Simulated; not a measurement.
**HfN: Sb on a Hf site**

Aim: put Sb on a Hf site into a supercell of HfN (P6_3/mmc host), relax it, and see where its spin, its levels and any extra charge sit.

Method: DFT PBE, scalar-relativistic, plane waves, PAW.

## Step 1: The structure to begin with

Symmetry: P6_3/mmc, No. 194, hexagonal system. Conventional cell: a = 3.134 Å, b = 3.134 Å, c = 5.417 Å, α = 90.00°, β = 90.00°, γ = 120.00°. Hf (site symmetry -6m2) has 6 N at 2.26 Å in its first shell of neighbours. N (site symmetry -3m) has 6 Hf at 2.26 Å in its first shell of neighbours.

As a file:

```cif
data_structure
_symmetry_space_group_name_H-M 'P 1'
_symmetry_Int_Tables_number 1
_cell_length_a 7.6685
_cell_length_b 7.6685
_cell_length_c 10.8505
_cell_angle_alpha 110.648
_cell_angle_beta 110.648
_cell_angle_gamma 90.120
_cell_volume 552.87
loop_
_atom_site_label
_atom_site_type_symbol
_atom_site_fract_x
_atom_site_fract_y
_atom_site_fract_z
_atom_site_occupancy
Hf1 Hf 0.54167 0.20833 0.00000 1
Hf2 Hf 0.04167 0.70833 0.00000 1
Hf3 Hf 0.87500 0.04167 0.16667 1
Hf4 Hf 0.37500 0.54167 0.16667 1
Hf5 Hf 0.20833 0.87500 0.33333 1
Hf6 Hf 0.70833 0.37500 0.33333 1
Hf7 Hf 0.54167 0.70833 0.50000 1
Hf8 Hf 0.04167 0.20833 0.50000 1
Hf9 Hf 0.87500 0.54167 0.66667 1
Hf10 Hf 0.37500 0.04167 0.66667 1
Hf11 Hf 0.20833 0.37500 0.83333 1
Hf12 Hf 0.70833 0.87500 0.83333 1
Hf13 Hf 0.95833 0.29167 0.00000 1
Hf14 Hf 0.45833 0.79167 0.00000 1
Hf15 Hf 0.29167 0.12500 0.16667 1
Hf16 Hf 0.79167 0.62500 0.16667 1
Hf17 Hf 0.62500 0.95833 0.33333 1
Hf18 Hf 0.12500 0.45833 0.33333 1
Hf19 Hf 0.95833 0.79167 0.50000 1
Hf20 Hf 0.45833 0.29167 0.50000 1
Hf21 Hf 0.29167 0.62500 0.66667 1
Hf22 Hf 0.79167 0.12500 0.66667 1
Hf23 Hf 0.62500 0.45833 0.83333 1
Hf24 Hf 0.12500 0.95833 0.83333 1
N1 N 0.00000 0.00000 0.00000 1
N2 N 0.50000 0.50000 0.00000 1
N3 N 0.33333 0.83333 0.16667 1
N4 N 0.83333 0.33333 0.16667 1
N5 N 0.66667 0.66667 0.33333 1
N6 N 0.16667 0.16667 0.33333 1
N7 N 0.00000 0.50000 0.50000 1
N8 N 0.50000 0.00000 0.50000 1
N9 N 0.33333 0.33333 0.66667 1
N10 N 0.83333 0.83333 0.66667 1
N11 N 0.66667 0.16667 0.83333 1
N12 N 0.16667 0.66667 0.83333 1
N13 N 0.25000 0.25000 0.00000 1
N14 N 0.75000 0.75000 0.00000 1
N15 N 0.58333 0.08333 0.16667 1
N16 N 0.08333 0.58333 0.16667 1
N17 N 0.91667 0.91667 0.33333 1
N18 N 0.41667 0.41667 0.33333 1
N19 N 0.25000 0.75000 0.50000 1
N20 N 0.75000 0.25000 0.50000 1
N21 N 0.58333 0.58333 0.66667 1
N22 N 0.08333 0.08333 0.66667 1
N23 N 0.91667 0.41667 0.83333 1
N24 N 0.41667 0.91667 0.83333 1
```

The runs take a perfect supercell of 48 atoms; the defect goes to fractional position (0.542, 0.208, 0.000).

## Step 2: The perfect supercell

File input.yaml:

```yaml
crystal:
  lattice:
    - [-4.700862, 2.714044, 5.416768]
    - [4.700862, -2.714044, 5.416768]
    - [4.700862, 8.142132, -5.416767]
  atoms:
    - { symbol: Hf, position: [0.541667, 0.208333, 0.0] }
    - { symbol: Hf, position: [0.041667, 0.708333, 0.0] }
    - { symbol: Hf, position: [0.875, 0.041666, 0.166667] }
    - { symbol: Hf, position: [0.375, 0.541666, 0.166667] }
    - { symbol: Hf, position: [0.208334, 0.875, 0.333333] }
    - { symbol: Hf, position: [0.708334, 0.375, 0.333333] }
    - { symbol: Hf, position: [0.541667, 0.708333, 0.5] }
    - { symbol: Hf, position: [0.041667, 0.208333, 0.5] }
    - { symbol: Hf, position: [0.875, 0.541666, 0.666667] }
    - { symbol: Hf, position: [0.375, 0.041666, 0.666667] }
    - { symbol: Hf, position: [0.208334, 0.375, 0.833333] }
    - { symbol: Hf, position: [0.708334, 0.875, 0.833333] }
    - { symbol: Hf, position: [0.958333, 0.291667, 0.0] }
    - { symbol: Hf, position: [0.458333, 0.791667, 0.0] }
    - { symbol: Hf, position: [0.291666, 0.125, 0.166667] }
    - { symbol: Hf, position: [0.791666, 0.625, 0.166667] }
    - { symbol: Hf, position: [0.625, 0.958334, 0.333333] }
    - { symbol: Hf, position: [0.125, 0.458334, 0.333333] }
    - { symbol: Hf, position: [0.958333, 0.791667, 0.5] }
    - { symbol: Hf, position: [0.458333, 0.291667, 0.5] }
    - { symbol: Hf, position: [0.291666, 0.625, 0.666667] }
    - { symbol: Hf, position: [0.791666, 0.125, 0.666667] }
    - { symbol: Hf, position: [0.625, 0.458334, 0.833333] }
    - { symbol: Hf, position: [0.125, 0.958334, 0.833333] }
    - { symbol: "N", position: [0.0, 0.0, 0.0] }
    - { symbol: "N", position: [0.5, 0.5, 0.0] }
    - { symbol: "N", position: [0.333333, 0.833333, 0.166667] }
    - { symbol: "N", position: [0.833333, 0.333333, 0.166667] }
    - { symbol: "N", position: [0.666667, 0.666667, 0.333333] }
    - { symbol: "N", position: [0.166667, 0.166667, 0.333333] }
    - { symbol: "N", position: [0.0, 0.5, 0.5] }
    - { symbol: "N", position: [0.5, 0.0, 0.5] }
    - { symbol: "N", position: [0.333333, 0.333333, 0.666667] }
    - { symbol: "N", position: [0.833333, 0.833333, 0.666667] }
    - { symbol: "N", position: [0.666667, 0.166667, 0.833333] }
    - { symbol: "N", position: [0.166667, 0.666667, 0.833333] }
    - { symbol: "N", position: [0.25, 0.25, 0.0] }
    - { symbol: "N", position: [0.75, 0.75, 0.0] }
    - { symbol: "N", position: [0.583333, 0.083333, 0.166667] }
    - { symbol: "N", position: [0.083333, 0.583333, 0.166667] }
    - { symbol: "N", position: [0.916667, 0.916667, 0.333333] }
    - { symbol: "N", position: [0.416667, 0.416667, 0.333333] }
    - { symbol: "N", position: [0.25, 0.75, 0.5] }
    - { symbol: "N", position: [0.75, 0.25, 0.5] }
    - { symbol: "N", position: [0.583333, 0.583333, 0.666667] }
    - { symbol: "N", position: [0.083333, 0.083333, 0.666667] }
    - { symbol: "N", position: [0.916667, 0.416667, 0.833333] }
    - { symbol: "N", position: [0.416667, 0.916667, 0.833333] }
basis:
  ecutwfc: 420
  fft_grid_basis: typed
kpoints:
  mp_grid: { grid: [2, 2, 2] }
hamiltonian:
  xc: pbe
  pseudopotentials: { kind: paw }
scf:
  occupations: { method: gaussian, width: 0.05 }
output:
  forces: true
  stress: false
  eigenvalues: true
  bader: false
  write_density: true
  volumetric_format: npy
```

Command:

```sh
$ dft run input.yaml --threads 8 --pin off --max-ram 16384MiB --backend cpu --events-out ev --progress --plain --runs-dir out
```

The program printed (excerpt; [...] marks lines left out):

```text
Warning: the atoms were moved onto the symmetric positions of the space group found under crystal.symmetry.tolerance 1.0e-5 (fractional; no operation is sought that the atoms, as they stand in a round, miss by more than twice it, and no atom is moved by as much as it), and the run uses [...]
Warning: RAYON_NUM_THREADS=8 ignored (pool sized by the plan → 8); use --threads N
[...]
Pseudopotentials: kind: paw
Pseudopotential: Hf, paw, valence charge 26, recommended cutoff 420 eV (normal), Hf.paw
Pseudopotential: N, paw, valence charge 5, recommended cutoff 420 eV (normal), N.paw
Functional definition: PBE
[...]
Crystal: 48 atoms, lattice volume = 552.872 Å³
Basis set: ecut = 420 eV, 10751 PW (Γ), exchange–correlation on 108×108×150 points (8 copies of the dense FFT grid, shifted against one another)
[...]
SCF iter   8: F=-386606.779400 eV  HF=-386606.779400 eV  |F-HF|=1.75e-10  |Δ(HF+E_count)|=   4.17e-8  Δρ=8.63e-7  dr2=3.43e-9  ethr=7.51e-12  ⟨swp⟩=4.8  Hψ=7561  notcnv=0
[...]
SCF converged after 8 iterations
Free energy (F): -386606.779400 eV
[...]
E sigma→0 (E₀):  -386606.768975 eV
Entropy (-TS):   -0.020851 eV (-0.434 meV/atom)
Fermi energy:    23.232486 eV
[...]
--- Forces (eV/Å), atoms counted from 1 ---
  atom   1  Hf     0.01419270    -0.00819416     0.00000000
  atom   2  Hf     0.01419270    -0.00819416    -0.00000000
  atom   3  Hf     0.01419270    -0.00819416    -0.00000000
  atom   4  Hf     0.01419270    -0.00819416     0.00000000
  atom   5  Hf     0.01419270    -0.00819416     0.00000000
  atom   6  Hf     0.01419270    -0.00819416    -0.00000000
  atom   7  Hf     0.01419270    -0.00819416     0.00000000
  atom   8  Hf     0.01419270    -0.00819416    -0.00000000
[...]
--- Band table (eV; the first three rows and the last of 5) ---
[...]
```

Wall time 11 s (8 threads of Intel Xeon Platinum 8375C at 2.90GHz (Ice Lake), shared host); peak memory 5.2 GiB.

## Step 3: Relaxing the defect cell

Atoms within 3.2 Å of the site are nudged at random by about 0.03 Å, and the nearest get small starting moments, so that symmetry and spin can break.

File input.yaml:

```yaml
crystal:
  lattice:
    - [-4.700862, 2.714044, 5.416768]
    - [4.700862, -2.714044, 5.416768]
    - [4.700862, 8.142132, -5.416767]
  atoms:
    - { symbol: Sb, position: [0.538761637, 0.2165930115, 0.0008057225], spin: 0.5 }
    - { symbol: Hf, position: [0.041667, 0.708333, 0.0] }
    - { symbol: Hf, position: [0.8657289025, 0.0436024905, 0.1670231608] }
    - { symbol: Hf, position: [0.3829448191, 0.5440576732, 0.1714695331] }
    - { symbol: Hf, position: [0.208334, 0.875, 0.333333] }
    - { symbol: Hf, position: [0.7063806318, 0.3741838935, 0.3345268642] }
    - { symbol: Hf, position: [0.541667, 0.708333, 0.5] }
    - { symbol: Hf, position: [0.041667, 0.208333, 0.5] }
    - { symbol: Hf, position: [0.875, 0.541666, 0.666667] }
    - { symbol: Hf, position: [0.3788190744, 0.0394495556, 0.6687977836] }
    - { symbol: Hf, position: [0.2043706231, 0.3712101311, 0.8278554615] }
    - { symbol: Hf, position: [0.708299122, 0.8733405537, 0.8314448613] }
    - { symbol: Hf, position: [0.958333, 0.291667, 0.0] }
    - { symbol: Hf, position: [0.458333, 0.791667, 0.0] }
    - { symbol: Hf, position: [0.291666, 0.125, 0.166667] }
    - { symbol: Hf, position: [0.791666, 0.625, 0.166667] }
    - { symbol: Hf, position: [0.625, 0.958334, 0.333333] }
    - { symbol: Hf, position: [0.125, 0.458334, 0.333333] }
    - { symbol: Hf, position: [0.958333, 0.791667, 0.5] }
    - { symbol: Hf, position: [0.458333, 0.291667, 0.5] }
    - { symbol: Hf, position: [0.291666, 0.625, 0.666667] }
    - { symbol: Hf, position: [0.791666, 0.125, 0.666667] }
    - { symbol: Hf, position: [0.625, 0.458334, 0.833333] }
    - { symbol: Hf, position: [0.125, 0.958334, 0.833333] }
    - { symbol: "N", position: [0.0, 0.0, 0.0] }
    - { symbol: "N", position: [0.4966007691, 0.5046448899, 0.0046220802], spin: 0.5 }
    - { symbol: "N", position: [0.333333, 0.833333, 0.166667] }
    - { symbol: "N", position: [0.8348533524, 0.3343010062, 0.1676685244], spin: 0.5 }
    - { symbol: "N", position: [0.666667, 0.666667, 0.333333] }
    - { symbol: "N", position: [0.166667, 0.166667, 0.333333] }
    - { symbol: "N", position: [0.0, 0.5, 0.5] }
    - { symbol: "N", position: [0.5, 0.0, 0.5] }
    - { symbol: "N", position: [0.333333, 0.333333, 0.666667] }
    - { symbol: "N", position: [0.833333, 0.833333, 0.666667] }
    - { symbol: "N", position: [0.6656238236, 0.1700686966, 0.8345194514], spin: 0.5 }
    - { symbol: "N", position: [0.166667, 0.666667, 0.833333] }
    - { symbol: "N", position: [0.2524384824, 0.2542943359, 0.0028871698], spin: 0.5 }
    - { symbol: "N", position: [0.75, 0.75, 0.0] }
    - { symbol: "N", position: [0.5741785929, 0.0732574262, 0.158612905], spin: 0.5 }
    - { symbol: "N", position: [0.083333, 0.583333, 0.166667] }
    - { symbol: "N", position: [0.916667, 0.916667, 0.333333] }
    - { symbol: "N", position: [0.416667, 0.416667, 0.333333] }
    - { symbol: "N", position: [0.25, 0.75, 0.5] }
    - { symbol: "N", position: [0.75, 0.25, 0.5] }
    - { symbol: "N", position: [0.583333, 0.583333, 0.666667] }
    - { symbol: "N", position: [0.083333, 0.083333, 0.666667] }
    - { symbol: "N", position: [0.916667, 0.416667, 0.833333] }
    - { symbol: "N", position: [0.4195953807, 0.9160657934, 0.8328563931], spin: 0.5 }
magnetization:
  spin_polarized: true
basis:
  ecutwfc: 420
  fft_grid_basis: typed
kpoints:
  mp_grid: { grid: [2, 2, 2] }
hamiltonian:
  xc: pbe
  pseudopotentials: { kind: paw }
scf:
  occupations: { method: gaussian, width: 0.05 }
output:
  forces: true
  stress: false
  eigenvalues: false
  bader: false
  write_density: false
  volumetric_format: npy
  populations: true
relax:
  adjacent_minimum: "off"
  max_steps: 30
  f_tol: 0.05
```

Command:

```sh
$ dft run input.yaml --threads 8 --pin off --max-ram 16384MiB --backend cpu --events-out ev --progress --plain --runs-dir out
```

The program printed:

```text
settings of this run that can trade accuracy for cost: output.eigenvalues: false. Do not mix this run's numbers with those of runs without the same settings; the input reference describes each key
Warning: RAYON_NUM_THREADS=8 ignored (pool sized by the plan → 8); use --threads N
Engine: dft, x86_64-unknown-linux-gnu
[... 1 set-up line as earlier in the session ...]
Pseudopotential: Sb, paw, valence charge 15, recommended cutoff 420 eV (normal), Sb.paw
[... 3 set-up lines as earlier in the session ...]
  parameter kappa = 0.804
  parameter beta = 0.06672455060314922
  exchange = pbe_x(kappa = kappa, mu = beta*pi^2/3)
  correlation = pbe_c(beta = beta)
Crystal: 48 atoms, lattice volume = 552.872 Å³
Basis set: ecut = 420 eV, 10751 PW (Γ), exchange–correlation on 108×108×150 points (8 copies of the dense FFT grid, shifted against one another)
Bands: 442, of which v1, the nominal top of the filled ones, is band 367 counted from 1 (366 counted from 0)
Symmetry: 1 space group operations
Space group: P1 (ITA 1), of the structure as read, at distance tolerance 8.2e-5 Å
Magnetic group: BNS 1.1 (UNI 1), of the structure as read, at distance tolerance 8.2e-5 Å
k-points: 8
Non-local potential: Sb, projectors of the file, l = 0: 2, l = 1: 2, l = 2: 2, l = 3: 2
Non-local potential: Hf, projectors of the file, l = 0: 3, l = 1: 2, l = 2: 2, l = 3: 3
Non-local potential: N, projectors of the file, l = 0: 2, l = 1: 2, l = 2: 1
PAW form: soft (Blöchl's): semilocal exchange-correlation on the pseudo side does not see the compensation charge
PAW one-centre angular grid: Sb, 590 points (default); XC on 64 Gauss nodes
PAW one-centre angular grid: Hf, 590 points (default); XC on 64 Gauss nodes
PAW one-centre angular grid: N, 110 points (default); XC on 64 Gauss nodes
Initial density: superposition of atomic densities (chi_scale 0.1, normalization cell, long waves kept (reshape's long-wave potential 0.44 eV rms))
Starting moments: Σ|m| = 3.5 μB on 7 of 48 sites
Initial wavefunctions: pseudopotential atomic-orbital guess
Functional: x = pbe(κ = 0.804, μ = 0.2195149727645171), c = pbe(β = 0.06672455060314922)
SCF iter   1: F=—  HF=-377365.052358 eV  |F-HF|=—  |Δ(HF+E_count)|=         —  Δρ=4.07e-2 (↑4.07e-2 ↓3.15e-2)  dr2=1.29e2  dr2_m=4.05e-1  M=0.832 μB ∫|m|=1.159 μB  β_m=0.30  ethr=3.10e-3  ⟨swp⟩=5.4  Hψ=20198  notcnv=0  defer=46
Mixer restart at iter 1: flushing history
preconditioner: auto → Kerker (q_TF=auto, 2.860 Å⁻¹)  [metal: Δε(μ)=0.008 eV  Ē_g=18.264 eV  σ=0.050 eV  W_gap=0.09  n_scr=204 (ndim 8)  ℏωp=41.4 eV  f_vac=0.000  D(μ)=15.53/eV (n_scr^D=102)]
spin=Collinear: Kerker preconditioning applied to the charge; magnetization (m = ρ↑ − ρ↓) channel mixes plain (no charge-response kernel on spin).
SCF iter   2: F=—  HF=-377360.478348 eV  |F-HF|=—  |Δ(HF+E_count)|=    4.57e0  Δρ=2.89e-2 (↑2.89e-2 ↓2.33e-2)  dr2=7.98e1  dr2_m=2.83e-1  M=0.491 μB ∫|m|=0.862 μB  β_m=0.65  ethr=3.10e-3  ⟨swp⟩=2.0  Hψ=8278  notcnv=0  defer=1037
SCF iter   3: F=—  HF=-377362.590132 eV  |F-HF|=—  |Δ(HF+E_count)|=    2.11e0  Δρ=9.06e-3 (↑7.86e-3 ↓9.06e-3)  dr2=4.54e0  dr2_m=6.19e-3  M=0.017 μB ∫|m|=0.252 μB  β_m=0.73  ethr=3.10e-3  ⟨swp⟩=3.0  Hψ=11722  notcnv=0  defer=1065
SCF iter   4: F=—  HF=-377362.432519 eV  |F-HF|=—  |Δ(HF+E_count)|=   1.58e-1  Δρ=4.17e-3 (↑4.17e-3 ↓4.07e-3)  dr2=3.70e-1  dr2_m=3.44e-4  M=0.000 μB ∫|m|=0.114 μB  β_m=0.63  ethr=6.20e-4  ⟨swp⟩=2.9  Hψ=12801  notcnv=0  defer=1034
SCF iter   5: F=—  HF=-377362.267194 eV  |F-HF|=—  |Δ(HF+E_count)|=   1.65e-1  Δρ=2.26e-3 (↑2.26e-3 ↓2.24e-3)  dr2=1.09e-1  dr2_m=1.94e-4  M=0.002 μB ∫|m|=0.093 μB  β_m=0.67  ethr=5.05e-5  ⟨swp⟩=2.1  Hψ=13200  notcnv=0  defer=1034
SCF iter   6: F=—  HF=-377362.344587 eV  |F-HF|=—  |Δ(HF+E_count)|=         —  Δρ=9.52e-4 (↑9.04e-4 ↓9.52e-4)  dr2=2.97e-2  dr2_m=9.44e-5  M=0.007 μB ∫|m|=0.068 μB  β_m=0.67  ethr=1.49e-5  ⟨swp⟩=2.0  Hψ=11516  notcnv=0  defer=1034
[... 109 lines left out ...]
    - { symbol: Hf, position: [0.959341259221014, 0.7904931175911856, 0.499946438618378] }
    - { symbol: Hf, position: [0.45931815502135764, 0.2904597413654543, 0.4999593522013981] }
    - { symbol: Hf, position: [0.28861577022361645, 0.6192403529470943, 0.6637586052589454] }
    - { symbol: Hf, position: [0.7943646910522827, 0.12496955862692223, 0.663765719755832] }
    - { symbol: Hf, position: [0.6259572980699571, 0.4599312067668083, 0.8344807661259008] }
    - { symbol: Hf, position: [0.12431147607099058, 0.9583106799101823, 0.8344676168275846] }
    - { symbol: N, position: [-0.0026041237748803663, 0.0018633907214164371, 0.00017249523447537655] }
    - { symbol: N, position: [0.49320434314427186, 0.5191597864723484, 0.00023888096242977684] }
    - { symbol: N, position: [0.3330525713777328, 0.8340868900448621, 0.16796276128771132] }
    - { symbol: N, position: [0.8513586401989055, 0.33868245131172214, 0.18038962957002025] }
    - { symbol: N, position: [0.6675038548693419, 0.6647617569123523, 0.33312539638520117] }
    - { symbol: N, position: [0.16801832903011216, 0.16560737522199, 0.33376322250072465] }
    - { symbol: N, position: [-0.00013762734443368782, 0.49877427598920493, 0.49978367202292917] }
    - { symbol: N, position: [0.5002908035370736, -0.0007321757129199064, 0.5006441851112324] }
    - { symbol: N, position: [0.33458210776499375, 0.3318938884738539, 0.6672635142847805] }
    - { symbol: N, position: [0.8344029904058261, 0.8319448350268729, 0.6665453631395433] }
    - { symbol: N, position: [0.6712195589061947, 0.15851617748283298, 0.8199730755512183] }
    - { symbol: N, position: [0.16534944526719478, 0.6663015367576554, 0.8324685621111825] }
    - { symbol: N, position: [0.23092291788248315, 0.2567495815725696, 0.0002036978835709682] }
    - { symbol: N, position: [0.7481090040033459, 0.7525429317302661, 0.00016471533266527072] }
    - { symbol: N, position: [0.5914577496407684, 0.07884449881863104, 0.18034201641712722] }
    - { symbol: N, position: [0.08365945942925904, 0.5846782335516598, 0.16795863634296265] }
    - { symbol: N, position: [0.9179344428922691, 0.9155542207734664, 0.33374303378127906] }
    - { symbol: N, position: [0.4181716181104985, 0.41542128222313235, 0.33311111415573874] }
    - { symbol: N, position: [0.25123104127718043, 0.7501389825293344, 0.5006686448672794] }
    - { symbol: N, position: [0.7508154711923065, 0.24970731495989193, 0.49975024149906455] }
    - { symbol: N, position: [0.5844331235696345, 0.5819712736134658, 0.6665813067394581] }
    - { symbol: N, position: [0.08519627336415728, 0.08248586743869638, 0.6672553223947237] }
    - { symbol: N, position: [0.9159565934499296, 0.41690197444828003, 0.8324453359899465] }
    - { symbol: N, position: [0.41124323886944786, 0.8986760210047455, 0.8200297551054894] }
--- Löwdin populations: 48 sites ---
  site symbol       q [e]    m [muB]
     0     Sb     13.9587     0.0000
     1     Hf     25.2746     0.0000
     2     Hf     25.2822     0.0000
     3     Hf     25.2880     0.0000
     4     Hf     25.2875    -0.0000
     5     Hf     25.2746    -0.0000
     6     Hf     25.2684    -0.0000
     7     Hf     25.2679    -0.0000
     8     Hf     25.2875    -0.0000
     9     Hf     25.2750    -0.0000
    10     Hf     25.2878    -0.0000
    11     Hf     25.2826    -0.0000
    12     Hf     25.3033    -0.0000
    13     Hf     25.3031    -0.0000
    14     Hf     25.2994    -0.0000
    15     Hf     25.2995    -0.0000
    16     Hf     25.2904    -0.0000
    17     Hf     25.2904    -0.0000
    18     Hf     25.2803    -0.0000
    19     Hf     25.2803    -0.0000
    20     Hf     25.2907    -0.0000
    21     Hf     25.2907    -0.0000
    22     Hf     25.2996    -0.0000
    23     Hf     25.2994    -0.0000
    24      N      5.6452    -0.0000
    25      N      5.6857    -0.0000
    26      N      5.6461    -0.0000
    27      N      5.6837    -0.0000
    28      N      5.6542    -0.0000
    29      N      5.6512    -0.0000
    30      N      5.6462    -0.0000
    31      N      5.6461    -0.0000
    32      N      5.6543    -0.0000
    33      N      5.6509    -0.0000
    34      N      5.6840    -0.0000
    35      N      5.6459    -0.0000
    36      N      5.6858    -0.0000
    37      N      5.6451    -0.0000
    38      N      5.6837    -0.0000
    39      N      5.6460     0.0000
    40      N      5.6511    -0.0000
    41      N      5.6541    -0.0000
    42      N      5.6460    -0.0000
    43      N      5.6461    -0.0000
    44      N      5.6508    -0.0000
    45      N      5.6542    -0.0000
    46      N      5.6459    -0.0000
    47      N      5.6841    -0.0000
  spilling = 0.002253 (of n_electrons = 733.000000)
settings of this run that can trade accuracy for cost: output.eigenvalues: false. Do not mix this run's numbers with those of runs without the same settings; the input reference describes each key
```

Wall time 3.6 min (8 threads of Intel Xeon Platinum 8375C at 2.90GHz (Ice Lake), shared host); peak memory 8.8 GiB.

| step | energy from step 1 (eV) | largest force component (eV/Å) |
| --- | --- | --- |
| 1 | 0.000 | 1.833 |
| 2 | -0.649 | 0.955 |
| 3 | -0.907 | 0.265 |
| 4 | -0.930 | 0.081 |
| 5 | -0.932 | 0.034 |

[end of part 1 of 4]
